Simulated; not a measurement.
# BGeHF (quartet): correlated methods under varied settings

What do other methods and options give for BGeHF (quartet) at this geometry, and how long do they take?

Method: the settings change from run to run; program: unnamed code, Gaussian basis.

20 further runs of the same task are left out: 11 that didn't finish, 9 set aside as unsound or not needed. Runs told in other sessions of the task aren't counted.

### 1 The system

The geometry is a PBE0/def2-TZVP stationary point (not a proven minimum). No spin-orbit coupling is included. The filled d shell of Ge may be among the frozen orbitals whatever the setting's name suggests.

4 atoms, charge 0, spin multiplicity 4.

Atoms are counted from 1 here; the program's logs count them from 0.

Bond lengths: B1–Ge2 1.904 Å, Ge2–F3 1.741 Å, Ge2–H4 1.533 Å. Angles: B1–Ge2–F3 122.5°, B1–Ge2–H4 135.8°, F3–Ge2–H4 101.7°.

### 2 HF (UHF)/def2-SVP

Input file in.yaml:

```yaml
crystal:
  periodic: [false, false, false]
  atoms:
    - {symbol: B, position_ang: [0.000000, -0.815465, 1.721972]}
    - {symbol: Ge, position_ang: [0.000000, 0.225920, 0.127967]}
    - {symbol: F, position_ang: [0.000000, -0.491121, -1.458209]}
    - {symbol: H, position_ang: [0.000000, 1.722026, -0.206468]}
basis:
  gaussian: {orbitals: def2-SVP}
magnetization: {spin_polarized: true, initial_magnetization: 3}
hamiltonian: {xc: hf}
output: {forces: true, orbitals: {seedname: orbitals}}
```

Started as:

```console
> dft run in.yaml --threads 1 --pin off --events-out ev --progress --plain --max-ram 2393MiB
```

The program printed:

```text
Functional definition: HF
  name "HF"
  cite "Fock, Z. Phys. 61, 126 (1930) doi:10.1007/BF01340294"
  parent pbe
  exchange = exact_x
  correlation = 0
637 factors; integrals over basis functions are off by at most 1.4e-3 eV
mean field evaluation 1: about -59850.6092 eV, gradient 1.9e1 eV
mean field evaluation 2: about -59850.6417 eV, gradient 1.9e1 eV
mean field evaluation 4: about -59853.3362 eV, gradient 3.8e0 eV
mean field evaluation 8: about -59853.7848 eV, gradient 7.9e-1 eV
mean field evaluation 16: about -59853.8042 eV, gradient 5.3e-5 eV
mean field -59853.80416817 eV, -2199.5867328146 hartree, gradient 5.3e-5 eV, S^2 3.754212; 0 other end points of the search recorded, 0 dependent functions left out
the calculation of the forces begins
reference -59853.80416817 eV, -2199.5867328146 hartree; 25, 22 occupied and 40, 43 virtual orbitals, 637 factors
Total energy: -59853.80416817 eV, -2199.5867328146 hartree
Atom 0 at     0.000000    -0.815465     1.721972 Å, force    -0.000000     0.052744    -0.013042 eV/Å
Atom 1 at     0.000000     0.225920     0.127967 Å, force     0.000000    -0.002289    -0.492282 eV/Å
Atom 2 at     0.000000    -0.491121    -1.458209 Å, force    -0.000000     0.192455     0.410978 eV/Å
Atom 3 at     0.000000     1.722026    -0.206468 Å, force    -0.000000    -0.242911     0.094346 eV/Å
Dipole moment:     0.000000     0.430145     0.137938 e Å
```

It took 2.1 s on 1 thread of Intel Xeon Platinum 8259CL at 2.50GHz, shared host.

From the report: ⟨S²⟩ of the determinant 3.754 (pure quartet: 3.75).

### 3 BCCD on UHF/STO-3G

in.yaml: that of step 2 with these lines changed.

```diff
@@ -8,5 +8,6 @@
 basis:
-  gaussian: {orbitals: def2-SVP}
+  gaussian: {orbitals: STO-3G, point_charges: [{charge: 0.50, position_ang: [3.051, -0.070, -0.191]}]}
 magnetization: {spin_polarized: true, initial_magnetization: 3}
-hamiltonian: {xc: hf}
-output: {forces: true, orbitals: {seedname: orbitals}}
+correlation: {method: bccd, electrons: outside_noble_gas}
+scf: {omitted_lower_state_checks: [cluster_reference]}
+output: {forces: true}
```

Same command.

The program printed, cut to the lines that bear on the results:

```text
Functional definition: HF
  name "HF"
  cite "Fock, Z. Phys. 61, 126 (1930) doi:10.1007/BF01340294"
  parent pbe
[...]
330 factors; integrals over basis functions are off by at most 4.3e-5 eV
[...]
mean field -59172.49631290 eV, -2174.5491309406 hartree, gradient 1.9e-6 eV, S^2 3.752860; 3 other end points of the search recorded, 0 dependent functions left out
16 core orbitals not correlated, not the lowest: weight in the atoms' cores, before any rotation towards them, 0.818 or more for the frozen orbitals, at most 0.160 for the correlated occupied ones
reference -59172.49631290 eV, -2174.5491309406 hartree; 9, 6 occupied and 4, 7 virtual orbitals, 330 factors
second order -1.57238123 eV of doubles, -0.00000000 eV of singles
cycle   1  -1.93676939 eV  change   -3.6e-1 eV  update   8.9e-2
[...]
cycle  19  -2.24821626 eV  change    8.5e-7 eV  update   7.4e-7
[...]
Total energy: -59174.74452916 eV, -2174.6317513641 hartree
Atom 0 at     0.000000    -0.815465     1.721972 Å, force     0.025928     1.075622    -1.584225 eV/Å
Atom 1 at     0.000000     0.225920     0.127967 Å, force    -0.154810     0.050580     0.594924 eV/Å
Atom 2 at     0.000000    -0.491121    -1.458209 Å, force     0.041538     0.049405     0.511372 eV/Å
Atom 3 at     0.000000     1.722026    -0.206468 Å, force    -0.005902    -1.145057     0.495079 eV/Å
Dipole moment:    -0.072384     0.119604     0.071034 e Å
Checks for a lower state left out: cluster_reference
```

Wall time 2.1 s (1 thread of Intel Xeon Platinum 8259CL at 2.50GHz, shared host).

From the report: ⟨S²⟩ of the determinant 3.753 (pure quartet: 3.75); correlation -2.2482 eV; largest double amplitude 0.07.

### 4 CCSD on ROHF/6-31G*

Input file in.yaml:

```yaml
crystal:
  periodic: [false, false, false]
  atoms:
    - {symbol: B, position_ang: [0.000000, -0.815465, 1.721972]}
    - {symbol: Ge, position_ang: [0.000000, 0.225920, 0.127967]}
    - {symbol: F, position_ang: [0.000000, -0.491121, -1.458209]}
    - {symbol: H, position_ang: [0.000000, 1.722026, -0.206468]}
basis:
  gaussian: {orbitals: "6-31G*"}
magnetization: {spin_polarized: false, initial_magnetization: 3}
correlation: {method: ccsd, electrons: outside_noble_gas, diis_vectors: 4}
```

Launched as before.

The program printed, cut to the lines that bear on the results:

```text
Functional definition: HF
  name "HF"
  cite "Fock, Z. Phys. 61, 126 (1930) doi:10.1007/BF01340294"
  parent pbe
[...]
606 factors; integrals over basis functions are off by at most 6.3e-4 eV
[...]
mean field -59855.74299851 eV, -2199.6579835155 hartree, gradient 1.5e-6 eV, S^2 3.750000; 1 other end points of the search recorded, 0 dependent functions left out
determinant -59855.74299851 eV, -2199.6579835155 hartree, with singles and doubles -59864.06001573 eV, -2199.9636282610 hartree
determinant -59853.40475005 eV, -2199.5720544695 hartree, with singles and doubles -59861.56802862 eV, -2199.8720494236 hartree
16 core orbitals not correlated: weight in the atoms' cores, before any rotation towards them, 0.950 or more for the frozen orbitals, at most 0.051 for the correlated occupied ones
reference -59855.74299851 eV, -2199.6579835155 hartree; 9, 6 occupied and 42, 45 virtual orbitals, 606 factors
second order -7.71136124 eV of doubles, -0.02830305 eV of singles
cycle   1  -8.31816949 eV  change   -1.2e-3 eV  update   1.5e-3
[...]
cycle   7  -8.31877536 eV  change   -1.3e-5 eV  update   1.2e-5
Total energy: -59864.06177387 eV, -2199.9636928713 hartree
```

It took 11 s on 1 thread of Intel Xeon Platinum 8259CL at 2.50GHz, shared host.

From the report: correlation -8.3188 eV; T1 0.023; largest double amplitude 0.05.

### 5 CCSD/6-31G*

Input file in.yaml:

```yaml
crystal:
  periodic: [false, false, false]
  atoms:
    - {symbol: B, position_ang: [0.000000, -0.815465, 1.721972]}
    - {symbol: Ge, position_ang: [0.000000, 0.225920, 0.127967]}
    - {symbol: F, position_ang: [0.000000, -0.491121, -1.458209]}
    - {symbol: H, position_ang: [0.000000, 1.722026, -0.206468]}
basis:
  gaussian: {orbitals: "6-31G*", point_charges: [{charge: 0.50, position_ang: [4.154, 0.860, 0.608]}]}
magnetization: {spin_polarized: true, initial_magnetization: 3}
hamiltonian: {xc: {name: PBE}}
correlation: {method: ccsd, electrons: outside_noble_gas}
accuracy: high
```

The command is unchanged.

The program printed, cut to the lines that bear on the results:

```text
Functional definition: PBE
  name "PBE"
  cite "Perdew, Burke & Ernzerhof, Phys. Rev. Lett. 77, 3865 (1996) doi:10.1103/PhysRevLett.77.3865"
  parent pbe
[...]
1265 factors; integrals over basis functions are off by at most 4.8e-9 eV
[...]
mean field -59903.15620990 eV, -2201.4003868962 hartree, gradient 7.6e-8 eV, S^2 3.751202; 2 other end points of the search recorded, 0 dependent functions left out
16 core orbitals not correlated: weight in the atoms' cores, before any rotation towards them, 0.926 or more for the frozen orbitals, at most 0.072 for the correlated occupied ones
reference -59854.29837394 eV, -2199.6048945418 hartree; 9, 6 occupied and 42, 45 virtual orbitals, 1265 factors
second order -8.57006831 eV of doubles, -0.73651817 eV of singles
cycle   1  -8.69229938 eV  change    5.8e-1 eV  update   1.3e-1
[...]
cycle  26  -9.19681076 eV  change  -5.8e-10 eV  update  8.4e-10
Total energy: -59863.49518470 eV, -2199.9428711034 hartree
```

It took 18 s on 1 thread of Intel Xeon Platinum 8259CL at 2.50GHz, shared host; peak memory 0.36 GiB.

From the report: ⟨S²⟩ of the determinant 3.751 (pure quartet: 3.75); correlation -9.1968 eV; T1 0.026; largest double amplitude 0.04. The orbitals are Kohn-Sham ones, so correlation energy and T1 don't compare with those on Hartree-Fock orbitals.

### 6 CCSD(T) on ROHF/def2-SVP

Input file in.yaml:

```yaml
crystal:
  periodic: [false, false, false]
  atoms:
    - {symbol: B, position_ang: [0.000000, -0.815465, 1.721972]}
    - {symbol: Ge, position_ang: [0.000000, 0.225920, 0.127967]}
    - {symbol: F, position_ang: [0.000000, -0.491121, -1.458209]}
    - {symbol: H, position_ang: [0.000000, 1.722026, -0.206468]}
basis:
  gaussian: {orbitals: def2-SVP}
magnetization: {spin_polarized: false, initial_magnetization: 3}
correlation: {method: ccsd_t, electrons: outside_noble_gas}
```

Launched as before.

The program printed, cut to the lines that bear on the results:

```text
Functional definition: HF
  name "HF"
  cite "Fock, Z. Phys. 61, 126 (1930) doi:10.1007/BF01340294"
  parent pbe
[...]
637 factors; integrals over basis functions are off by at most 1.4e-3 eV
[...]
mean field -59853.76173852 eV, -2199.5851735538 hartree, gradient 2.4e-6 eV, S^2 3.750000; 1 other end points of the search recorded, 0 dependent functions left out
[...]
determinant -59853.76173852 eV, -2199.5851735538 hartree, with singles and doubles -59862.69152359 eV, -2199.9133371024 hartree
determinant -59851.38960767 eV, -2199.4979993529 hartree, with singles and doubles -59860.16487818 eV, -2199.8204845959 hartree
16 core orbitals not correlated: weight in the atoms' cores, before any rotation towards them, 0.961 or more for the frozen orbitals, at most 0.040 for the correlated occupied ones
reference -59853.76173852 eV, -2199.5851735538 hartree; 9, 6 occupied and 40, 43 virtual orbitals, 637 factors
second order -8.27366042 eV of doubles, -0.02622997 eV of singles
cycle   1  -8.93099470 eV  change   -1.2e-3 eV  update   1.4e-3
[...]
cycle   8  -8.93143290 eV  change    1.1e-5 eV  update   4.6e-6
perturbative correction -0.21844461 eV, -0.0080276915 hartree
Total energy: -59862.91161603 eV, -2199.9214253504 hartree
```

It took 9.5 s on 1 thread of Intel Xeon Platinum 8259CL at 2.50GHz, shared host.

From the report: correlation -9.1499 eV; T1 0.021; largest double amplitude 0.05.

### 7 CCSDT on ROHF/STO-3G

in.yaml: that of step 6 with these lines changed.

```diff
@@ -8,4 +8,5 @@
 basis:
-  gaussian: {orbitals: def2-SVP}
+  gaussian: {orbitals: STO-3G, point_charges: [{charge: 0.50, position_ang: [4.712, 0.405, -0.432]}]}
 magnetization: {spin_polarized: false, initial_magnetization: 3}
-correlation: {method: ccsd_t, electrons: outside_noble_gas}
+correlation: {method: ccsdt, electrons: outside_noble_gas}
+accuracy: high
```

Launched as before.

The program printed, cut to the lines that bear on the results:

```text
Functional definition: HF
  name "HF"
  cite "Fock, Z. Phys. 61, 126 (1930) doi:10.1007/BF01340294"
  parent pbe
[...]
455 factors; integrals over basis functions are off by at most 5.3e-9 eV
[...]
mean field -59172.55885415 eV, -2174.5514292892 hartree, gradient 1.6e-8 eV, S^2 3.750000; 2 other end points of the search recorded, 0 dependent functions left out
[...]
determinant -59172.55885415 eV, -2174.5514292892 hartree, with singles and doubles -59174.86010517 eV, -2174.6359987043 hartree
determinant -59170.84216508 eV, -2174.4883421295 hartree, with singles and doubles -59172.87947293 eV, -2174.5632118118 hartree
16 core orbitals not correlated, not the lowest: weight in the atoms' cores, before any rotation towards them, 0.777 or more for the frozen orbitals, at most 0.202 for the correlated occupied ones
reference -59172.55885415 eV, -2174.5514292892 hartree; 9, 6 occupied and 4, 7 virtual orbitals, 455 factors
second order -1.58631939 eV of doubles, -0.00894527 eV of singles
cycle   1  -1.94665939 eV  change   -3.5e-1 eV  update   9.4e-2
[...]
cycle  38  -2.45233253 eV  change   8.3e-10 eV  update   1.2e-9
Total energy: -59175.01118668 eV, -2174.6415508473 hartree
```

Run time: 3.8 s. Hardware: 1 thread of Intel Xeon Platinum 8259CL at 2.50GHz, shared host.

From the report: correlation -2.4523 eV; T1 0.029; largest double amplitude 0.07.

### 8 CCSD on UHF/6-31G

Input file in.yaml:

```yaml
crystal:
  periodic: [false, false, false]
  atoms:
    - {symbol: B, position_ang: [0.000000, -0.815465, 1.721972]}
    - {symbol: Ge, position_ang: [0.000000, 0.225920, 0.127967]}
    - {symbol: F, position_ang: [0.000000, -0.491121, -1.458209]}
    - {symbol: H, position_ang: [0.000000, 1.722026, -0.206468]}
basis:
  gaussian: {orbitals: 6-31G, fitting: {mean_field: def2-universal-jkfit}}
magnetization: {spin_polarized: true, initial_magnetization: 3}
correlation: {method: ccsd, electrons: outside_noble_gas}
```

Launched as before.

The program printed, cut to the lines that bear on the results:

```text
Functional definition: HF
  name "HF"
  cite "Fock, Z. Phys. 61, 126 (1930) doi:10.1007/BF01340294"
  parent pbe
[...]
436 factors; integrals over basis functions are off by at most 7.6e-2 eV
[...]
mean field -59853.58867769 eV, -2199.5788136854 hartree, gradient 1.2e-6 eV, S^2 3.752776; 1 other end points of the search recorded, 0 dependent functions left out
determinant -59853.58867769 eV, -2199.5788136854 hartree, with singles and doubles -59859.32688667 eV, -2199.7896889762 hartree
determinant -59851.42655774 eV, -2199.4993572428 hartree, with singles and doubles -59856.84934067 eV, -2199.6986408399 hartree
16 core orbitals not correlated: weight in the atoms' cores, before any rotation towards them, 0.931 or more for the frozen orbitals, at most 0.068 for the correlated occupied ones
reference -59853.58867769 eV, -2199.5788136854 hartree; 9, 6 occupied and 24, 27 virtual orbitals, 436 factors
second order -5.30034625 eV of doubles, -0.00000000 eV of singles
cycle   1  -5.74010837 eV  change   -1.1e-1 eV  update   2.2e-2
[...]
cycle   9  -5.76285587 eV  change   -3.5e-7 eV  update   1.6e-5
Total energy: -59859.35153356 eV, -2199.7905947326 hartree
```

It took 3.1 s on 1 thread of Intel Xeon Platinum 8259CL at 2.50GHz, shared host.

From the report: ⟨S²⟩ of the determinant 3.753 (pure quartet: 3.75); correlation -5.7629 eV; T1 0.021; largest double amplitude 0.05.

### 9 MP2 on UHF/cc-pVDZ

in.yaml: that of step 8 with these lines changed.

```diff
@@ -8,4 +8,6 @@
 basis:
-  gaussian: {orbitals: 6-31G, fitting: {mean_field: def2-universal-jkfit}}
+  gaussian: {orbitals: cc-pVDZ}
 magnetization: {spin_polarized: true, initial_magnetization: 3}
-correlation: {method: ccsd, electrons: outside_noble_gas}
+hamiltonian: {pseudopotentials: {relativity: none}}
+correlation: {method: mp2, electrons: valence}
+output: {forces: true}
```

The command is unchanged.

The program printed, cut to the lines that bear on the results:

```text
Functional definition: HF
  name "HF"
  cite "Fock, Z. Phys. 61, 126 (1930) doi:10.1007/BF01340294"
  parent pbe
[...]
634 factors; integrals over basis functions are off by at most 8.7e-4 eV
[...]
mean field -59863.02000018 eV, -2199.9254083943 hartree, gradient 4.9e-6 eV, S^2 3.754341; 0 other end points of the search recorded, 0 dependent functions left out
11 core orbitals not correlated: weight in the atoms' cores, before any rotation towards them, 1.000 or more for the frozen orbitals, at most 0.000 for the correlated occupied ones
reference -59863.02000018 eV, -2199.9254083943 hartree; 14, 11 occupied and 35, 38 virtual orbitals, 634 factors
second order -8.77451268 eV of doubles, -0.00000000 eV of singles
[...]
Total energy: -59871.79451286 eV, -2200.2478657876 hartree
Atom 0 at     0.000000    -0.815465     1.721972 Å, force     0.000000    -0.055101     0.220369 eV/Å
Atom 1 at     0.000000     0.225920     0.127967 Å, force    -0.000000     0.336291     0.274198 eV/Å
Atom 2 at     0.000000    -0.491121    -1.458209 Å, force     0.000000    -0.209461    -0.559300 eV/Å
Atom 3 at     0.000000     1.722026    -0.206468 Å, force     0.000000    -0.071729     0.064732 eV/Å
Dipole moment:    -0.000000     0.397019     0.046773 e Å
```

Wall time 4.9 s (1 thread of Intel Xeon Platinum 8259CL at 2.50GHz, shared host).

From the report: ⟨S²⟩ of the determinant 3.754 (pure quartet: 3.75).

### 10 CISD/STO-3G

Input file in.yaml:

```yaml
crystal:
  periodic: [false, false, false]
  atoms:
    - {symbol: B, position_ang: [0.000000, -0.815465, 1.721972]}
    - {symbol: Ge, position_ang: [0.000000, 0.225920, 0.127967]}
    - {symbol: F, position_ang: [0.000000, -0.491121, -1.458209]}
    - {symbol: H, position_ang: [0.000000, 1.722026, -0.206468]}
basis:
  gaussian: {orbitals: STO-3G}
magnetization: {spin_polarized: false, initial_magnetization: 3}
correlation: {active_space: {ras: {orbitals: [11, 3, 4], electrons: 25, max_holes: 2, max_particles: 2}, fixed_orbitals: true}}
```

Same command.

The program printed:

```text
Functional definition: HF
  name "HF"
  cite "Fock, Z. Phys. 61, 126 (1930) doi:10.1007/BF01340294"
  parent pbe
  exchange = exact_x
  correlation = 0
330 factors; integrals over basis functions are off by at most 4.3e-5 eV
mean field evaluation 1: about -59168.9843 eV, gradient 1.6e1 eV
mean field evaluation 2: about -59169.0379 eV, gradient 1.6e1 eV
mean field evaluation 4: about -59172.4162 eV, gradient 3.1e0 eV
mean field evaluation 8: about -59172.6035 eV, gradient 4.7e-2 eV
mean field evaluation 16: about -59172.0412 eV, gradient 2.7e0 eV
mean field -59172.60157934 eV, -2174.5529994109 hartree, gradient 1.5e-6 eV, S^2 3.750000; 1 other end points of the search recorded, 0 dependent functions left out
reference -59172.60157934 eV, -2174.5529994109 hartree; 25, 22 occupied and 4, 7 virtual orbitals, 330 factors
state -59174.94886849 eV, -2174.6392606960 hartree
Total energy: -59174.94886849 eV, -2174.6392606960 hartree
```

Wall time 1.5 s (1 thread of Intel Xeon Platinum 8259CL at 2.50GHz, shared host).

From the report: 13,187 determinants.

### 11 All runs side by side

```csv
level,correlated,functions,energy (eV),time
HF (UHF)/def2-SVP,,65,-59853.8042,2.1 s
BCCD on UHF/STO-3G (beside a point charge),outside noble gas,29,-59174.7445,2.1 s
CCSD on ROHF/6-31G*,outside noble gas,67,-59864.0618,11 s
"CCSD/6-31G* (beside a point charge, on PBE orbitals)",outside noble gas,67,-59863.4952,18 s
CCSD(T) on ROHF/def2-SVP,outside noble gas,65,-59862.9116,9.5 s
CCSDT on ROHF/STO-3G (beside a point charge),outside noble gas,29,-59175.0112,3.8 s
CCSD on UHF/6-31G,outside noble gas,49,-59859.3515,3.1 s
MP2 on UHF/cc-pVDZ,valence,60,-59871.7945,4.9 s
CISD/STO-3G,valence,29,-59174.9489,1.5 s
```

### 12 What came out

```
quantity                                                       value
    runs                                                           9
quickest                                          CISD/STO-3G, 1.5 s
 slowest  CCSD/6-31G* (beside a point charge, on PBE orbitals), 18 s
```

In words: Total energies in different bases, with other cores or another treatment of relativity can't be set against each other. «valence» and «outside noble gas» are the program's key words; the logs give how many orbitals each freezes, and for Ga to Kr the 3d shell needn't follow the word's plain sense. CCSD/6-31G* (beside a point charge, on PBE orbitals) took 11 times as long as CISD/STO-3G; the jobs differ in more than the method.
